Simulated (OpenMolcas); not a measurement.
# Co³⁺ among point charges: CASSCF levels and susceptibility

Aim: the splitting of the states of Co³⁺ in the field of 6 point charges, its lowest levels with spin-orbit coupling and its magnetic susceptibility.

Program: OpenMolcas 26.06. Level of theory: state-averaged CASSCF, spin-orbit coupling by RASSI with atomic mean-field integrals. These are calculated values, not measurements, unless marked.

1 further run of the same task is left out (it didn't finish).

**1. What is computed**

```
Species                           : Co³⁺ (cobalt, Z = 27, 24 electrons)
Basis                             : ANO-RCC-VTZP [6s5p3d2f1g], 59 functions
Scalar Hamiltonian                : DKH2, point nucleus
Inactive shells                   : 1s 2s 2p 3s 3p
Active space                      : 6 electrons in 5 orbitals (3d)
Some configurations of this space : 3d⁶
Orbitals                          : optimised for each spin and parity, averaged over all roots
```

Outer shells as boxes (Hund's rule):

3d6
```
3d [↑↓][↑ ][↑ ][↑ ][↑ ]
```

The ion sits among 6 point charges of -2.2 e arranged as a trigonal prism (D3h), 1.97 Å from the ion, with a polar angle of 38.8° against the regular 49.1°. The active orbitals were held to one l.

The work runs as a chain of OpenMolcas steps in one folder; each step below is one input file. Labels, J, g values, rates, χT and fits are worked out afterwards by a script from the matrices that RASSI stores.

**2. Basis and integrals**

a.inp reads:

```
&GATEWAY
Coord
1

Co 0.0 0.0 0.0
Basis=ANO-RCC-VTZP
Group=NoSym
NoMove
AngMom=0.0 0.0 0.0
AMFI
XField
6 Angstrom 0
1.234115 0.000000 1.535533 -2.200000
-0.617057 1.068775 1.535533 -2.200000
-0.617057 -1.068775 1.535533 -2.200000
1.234115 0.000000 -1.535533 -2.200000
-0.617057 1.068775 -1.535533 -2.200000
-0.617057 -1.068775 -1.535533 -2.200000
&SEWARD
```

On the command line:

```bash
$ OMP_NUM_THREADS=1 MOLCAS_MEM=1689 MOLCAS_PROJECT=a pymolcas a.inp > a.log
```

Standard output:

```text
Basis set label: CO.ANO-RCC...6S5P3D2F1G.

      Electronic valence basis set:
      ------------------
      Associated Effective Charge  27.000000 au
      Associated Actual Charge     27.000000 au
      Nuclear Model: Point charge

      Shell  nPrim  nBasis  Cartesian Spherical Contaminant
         s      21       6        X
         p      15       5        X
         d      10       3                 X
         f       6       2                 X
         g       4       1                 X
                  Relativistic Douglas-Kroll-Hess integrals:
                    - DKH order of Hamiltonian: 2
                    - DKH order of Properties : 0
                  Atomic mean-field integrals
```

**3. Reference wave functions, quintets, 5 roots**

a.inp reads:

```
&RASSCF
FileOrb=start.orb
Symmetry=1
Spin=5
nActEl=6 0 0
Inactive=9
Ras2=5
CIRoot=5 5 1
SDav=5
CIMx=300
Iter=120 100
PrWF=0.3
OrbListing=Nothing
MaxOrb=0
SupSym
1
15 10 11 12 13 14 27 28 29 30 31 32 33 34 35 36
>>> COPY $Project.JobIph JOB001
```

start.orb holds the contracted functions of the basis, ordered by shell, or the orbitals of the step before.

Standard output:

```text
Wave function specifications:
      -----------------------------

      Number of closed shell electrons          18
      Number of electrons in active shells       6
      Max number of holes in RAS1 space          0
      Max nr of electrons in RAS3 space          0
      Number of inactive orbitals                9
      Number of active orbitals                  5
      Number of secondary orbitals              45
      Spin quantum number                      2.0
      State symmetry                             1
Orbital specifications:
      -----------------------

      Symmetry species                           1
                                                 a
      Frozen orbitals                            0
      Inactive orbitals                          9
      Active orbitals                            5
      RAS1 orbitals                              0
      RAS2 orbitals                              5
      RAS3 orbitals                              0
      Secondary orbitals                        45
      Deleted orbitals                           0
      Number of basis functions                 59
      Number of CSFs                             5
      Number of root(s) required                 5
      Iter CI   SX   CI       RASSCF       Energy    max ROT     max BLB   max BLB  Level Ln srch  Step   QN
          iter iter root      energy       change     param      element    value   shift minimum  type update
 Nr of preliminary CI iterations:   1
      Total energies have been shifted. Add                -1000.00 au
        1   1   10    0  -400.15563458    0.00E+00   1.76E-01*  11  28 1  5.09E-01*  0.00   0.00    SX    NO
        2   1   12    0  -400.42735278   -2.72E-01*  6.65E-02    7  21 1  3.63E-01*  0.39   0.00    SX    NO
        3   1   12    0  -400.47822802   -5.09E-02* -3.75E-02    9  23 1 -1.34E-01*  0.15   0.00    SX    NO
        4   1   12    0  -400.48699607   -8.77E-03* -2.32E-02    7  21 1  8.44E-02*  0.28   0.00    SX    NO
        5   1   12    0  -400.49045067   -3.45E-03*  7.85E-03    8  22 1 -4.70E-02*  0.20   0.64    QN   YES
        6   1    9    0  -400.49201129   -1.56E-03*  2.63E-04    9  23 1 -9.91E-04*  0.23   1.01    QN   YES
        7   1    7    0  -400.49201178   -4.96E-07*  3.50E-05    9  23 1 -5.90E-05   0.23   1.03    QN   YES
        8   1    5    0  -400.49201179   -5.78E-09  -6.96E-06   10  27 1 -1.36E-05   0.23   1.15    QN   YES
      Convergence after  8 iterations
        9   1    5    0  -400.49201179   -2.10E-10  -6.96E-06    9  23 1  1.05E-06   0.23   1.15    QN   YES
      Natural orbitals and occupation numbers for root  1
      sym 1:   2.000000   1.000000   1.000000   1.000000   1.000000
      Natural orbitals and occupation numbers for root  2
      sym 1:   1.000000   1.000000   1.000000   1.000000   2.000000
      Natural orbitals and occupation numbers for root  3
      sym 1:   1.000000   2.000000   1.000000   1.000000   1.000000
::    RASSCF root number  1 Total energy:  -1400.53134846
::    RASSCF root number  2 Total energy:  -1400.53134845
::    RASSCF root number  3 Total energy:  -1400.46875460
::    RASSCF root number  4 Total energy:  -1400.46875456
::    RASSCF root number  5 Total energy:  -1400.45985288
```

**4. CASSCF: triplets, 45 roots**

a.inp reads:

```
&RASSCF
FileOrb=start.orb
Symmetry=1
Spin=3
nActEl=6 0 0
Inactive=9
Ras2=5
CIRoot=45 45 1
SDav=45
CIMx=300
Iter=120 100
PrWF=0.3
OrbListing=Nothing
MaxOrb=0
SupSym
1
15 10 11 12 13 14 27 28 29 30 31 32 33 34 35 36
>>> COPY $Project.JobIph JOB002
```

Standard output:

```text
Wave function specifications:
      -----------------------------

      Number of closed shell electrons          18
      Number of electrons in active shells       6
      Max number of holes in RAS1 space          0
      Max nr of electrons in RAS3 space          0
      Number of inactive orbitals                9
      Number of active orbitals                  5
      Number of secondary orbitals              45
      Spin quantum number                      1.0
      State symmetry                             1
Orbital specifications:
      -----------------------

      Symmetry species                           1
                                                 a
      Frozen orbitals                            0
      Inactive orbitals                          9
      Active orbitals                            5
      RAS1 orbitals                              0
      RAS2 orbitals                              5
      RAS3 orbitals                              0
      Secondary orbitals                        45
      Deleted orbitals                           0
      Number of basis functions                 59
      Number of CSFs                            45
      Number of root(s) required                45
      Iter CI   SX   CI       RASSCF       Energy    max ROT     max BLB   max BLB  Level Ln srch  Step   QN
          iter iter root      energy       change     param      element    value   shift minimum  type update
 Nr of preliminary CI iterations:   1
      Total energies have been shifted. Add                -1000.00 au
        1   1   10    0  -400.31302721    0.00E+00   9.12E-03   12  29 1 -2.14E-02*  0.22   0.00    SX    NO
        2   1   12    0  -400.31367788   -6.51E-04*  3.44E-03    7  21 1 -1.94E-02*  0.20   0.00    SX    NO
        3   1   11    0  -400.31379081   -1.13E-04*  2.43E-03    7  21 1  8.03E-03*  0.21   0.00    SX    NO
        4   1   11    0  -400.31382851   -3.77E-05*  1.39E-03    8  22 1 -5.56E-03*  0.20   0.00    SX    NO
        5   1   10    0  -400.31384190   -1.34E-05* -5.34E-04    8  22 1  3.22E-03*  0.21   0.62    QN   YES
        6   1    6    0  -400.31384964   -7.75E-06* -4.69E-06   12  29 1 -1.22E-05   0.21   1.00    QN   YES
        7   1    4    0  -400.31384964   -3.83E-10  -5.51E-07    8  22 1 -3.91E-06   0.21   1.16    QN   YES
      Convergence after  7 iterations
        8   1    4    0  -400.31384964   -1.07E-11  -5.51E-07    7  21 1 -3.44E-07   0.21   1.16    QN   YES
      Natural orbitals and occupation numbers for root  1
      sym 1:   0.539660   1.614493   1.183598   0.935728   1.726521
      Natural orbitals and occupation numbers for root  2
      sym 1:   1.614493   0.539660   1.183599   0.935727   1.726521
      Natural orbitals and occupation numbers for root  3
      sym 1:   0.785171   1.550369   1.057045   1.057046   1.550369
::    RASSCF root number  1 Total energy:  -1400.40680610
::    RASSCF root number  2 Total energy:  -1400.40680609
::    RASSCF root number  3 Total energy:  -1400.40438999
::    RASSCF root number  4 Total energy:  -1400.40338719
::    RASSCF root number  5 Total energy:  -1400.40338719
::    RASSCF root number  6 Total energy:  -1400.40310385
::    RASSCF root number  7 Total energy:  -1400.40310385
::    RASSCF root number  8 Total energy:  -1400.39770546
::    RASSCF root number  9 Total energy:  -1400.39770546
::    RASSCF root number 10 Total energy:  -1400.38175906
::    RASSCF root number 11 Total energy:  -1400.38175906
::    RASSCF root number 12 Total energy:  -1400.37867454
::    RASSCF root number 13 Total energy:  -1400.37671675
::    RASSCF root number 14 Total energy:  -1400.37671675
::    RASSCF root number 15 Total energy:  -1400.37310969
::    RASSCF root number 16 Total energy:  -1400.37310969
::    RASSCF root number 17 Total energy:  -1400.36436061
::    RASSCF root number 18 Total energy:  -1400.36423001
::    RASSCF root number 19 Total energy:  -1400.36423000
::    RASSCF root number 20 Total energy:  -1400.35511664
::    RASSCF root number 21 Total energy:  -1400.35511664
::    RASSCF root number 22 Total energy:  -1400.34644237
::    RASSCF root number 23 Total energy:  -1400.34644237
::    RASSCF root number 24 Total energy:  -1400.34393133
::    RASSCF root number 25 Total energy:  -1400.33873882
::    RASSCF root number 26 Total energy:  -1400.33873880
::    RASSCF root number 27 Total energy:  -1400.33043240
::    RASSCF root number 28 Total energy:  -1400.33043240
::    RASSCF root number 29 Total energy:  -1400.32588663
::    RASSCF root number 30 Total energy:  -1400.32588663
```

**5. CASSCF: singlets, 50 roots**

a.inp reads:

```
&RASSCF
FileOrb=start.orb
Symmetry=1
Spin=1
nActEl=6 0 0
Inactive=9
Ras2=5
CIRoot=50 50 1
SDav=50
CIMx=300
Iter=120 100
PrWF=0.3
OrbListing=Nothing
MaxOrb=0
SupSym
1
15 10 11 12 13 14 27 28 29 30 31 32 33 34 35 36
>>> COPY $Project.JobIph JOB003
```

Standard output:

```text
Wave function specifications:
      -----------------------------

      Number of closed shell electrons          18
      Number of electrons in active shells       6
      Max number of holes in RAS1 space          0
      Max nr of electrons in RAS3 space          0
      Number of inactive orbitals                9
      Number of active orbitals                  5
      Number of secondary orbitals              45
      Spin quantum number                      0.0
      State symmetry                             1
Orbital specifications:
      -----------------------

      Symmetry species                           1
                                                 a
      Frozen orbitals                            0
      Inactive orbitals                          9
      Active orbitals                            5
      RAS1 orbitals                              0
      RAS2 orbitals                              5
      RAS3 orbitals                              0
      Secondary orbitals                        45
      Deleted orbitals                           0
      Number of basis functions                 59
      Number of CSFs                            50
      Number of root(s) required                50
      Iter CI   SX   CI       RASSCF       Energy    max ROT     max BLB   max BLB  Level Ln srch  Step   QN
          iter iter root      energy       change     param      element    value   shift minimum  type update
 Nr of preliminary CI iterations:   1
      Total energies have been shifted. Add                -1000.00 au
        1   1   10    0  -400.22517873    0.00E+00  -4.66E-03   14  31 1 -9.20E-03*  0.20   0.00    SX    NO
        2   1   11    0  -400.22533766   -1.59E-04*  1.83E-03    7  21 1 -9.80E-03*  0.19   0.00    SX    NO
        3   1   10    0  -400.22536672   -2.91E-05*  1.29E-03    7  21 1  4.26E-03*  0.19   0.00    SX    NO
        4   1   10    0  -400.22537689   -1.02E-05* -7.65E-04    7  21 1 -2.97E-03*  0.19   0.00    SX    NO
        5   1   10    0  -400.22538070   -3.81E-06*  2.96E-04    7  21 1  1.77E-03*  0.19   0.62    QN   YES
        6   1    6    0  -400.22538306   -2.36E-06*  1.66E-06    8  22 1 -4.77E-06   0.19   1.00    QN   YES
        7   1    3    0  -400.22538306   -6.34E-11  -2.13E-07    8  22 1 -1.69E-06   0.19   1.20    QN   YES
      Convergence after  7 iterations
        8   1    3    0  -400.22538306    2.05E-12  -2.13E-07    7  24 1 -1.17E-07   0.19   1.20    QN   YES
      Natural orbitals and occupation numbers for root  1
      sym 1:   1.465762   0.549576   1.717544   0.549575   1.717544
      Natural orbitals and occupation numbers for root  2
      sym 1:   1.052760   0.952966   1.655562   0.528114   1.810598
      Natural orbitals and occupation numbers for root  3
      sym 1:   1.052760   0.528115   1.655562   0.952966   1.810598
::    RASSCF root number  1 Total energy:  -1400.36228254
::    RASSCF root number  2 Total energy:  -1400.35853019
::    RASSCF root number  3 Total energy:  -1400.35853019
::    RASSCF root number  4 Total energy:  -1400.34882871
::    RASSCF root number  5 Total energy:  -1400.34882871
::    RASSCF root number  6 Total energy:  -1400.34000315
::    RASSCF root number  7 Total energy:  -1400.34000315
::    RASSCF root number  8 Total energy:  -1400.33421453
::    RASSCF root number  9 Total energy:  -1400.33421453
::    RASSCF root number 10 Total energy:  -1400.33400517
::    RASSCF root number 11 Total energy:  -1400.32027206
::    RASSCF root number 12 Total energy:  -1400.32027206
::    RASSCF root number 13 Total energy:  -1400.31799848
::    RASSCF root number 14 Total energy:  -1400.31799848
::    RASSCF root number 15 Total energy:  -1400.31335658
::    RASSCF root number 16 Total energy:  -1400.31335658
::    RASSCF root number 17 Total energy:  -1400.30155613
::    RASSCF root number 18 Total energy:  -1400.30155613
::    RASSCF root number 19 Total energy:  -1400.29605667
::    RASSCF root number 20 Total energy:  -1400.29605667
::    RASSCF root number 21 Total energy:  -1400.28687196
::    RASSCF root number 22 Total energy:  -1400.28634173
::    RASSCF root number 23 Total energy:  -1400.28634173
::    RASSCF root number 24 Total energy:  -1400.27510384
::    RASSCF root number 25 Total energy:  -1400.27510384
::    RASSCF root number 26 Total energy:  -1400.27319808
::    RASSCF root number 27 Total energy:  -1400.27319808
::    RASSCF root number 28 Total energy:  -1400.26406531
::    RASSCF root number 29 Total energy:  -1400.25285898
::    RASSCF root number 30 Total energy:  -1400.24317089
```

[end of part 1 of 2]

The OpenMolcas run behind this took 27 s of wall time on one thread of Arm Neoverse V1. The host was shared with other jobs.
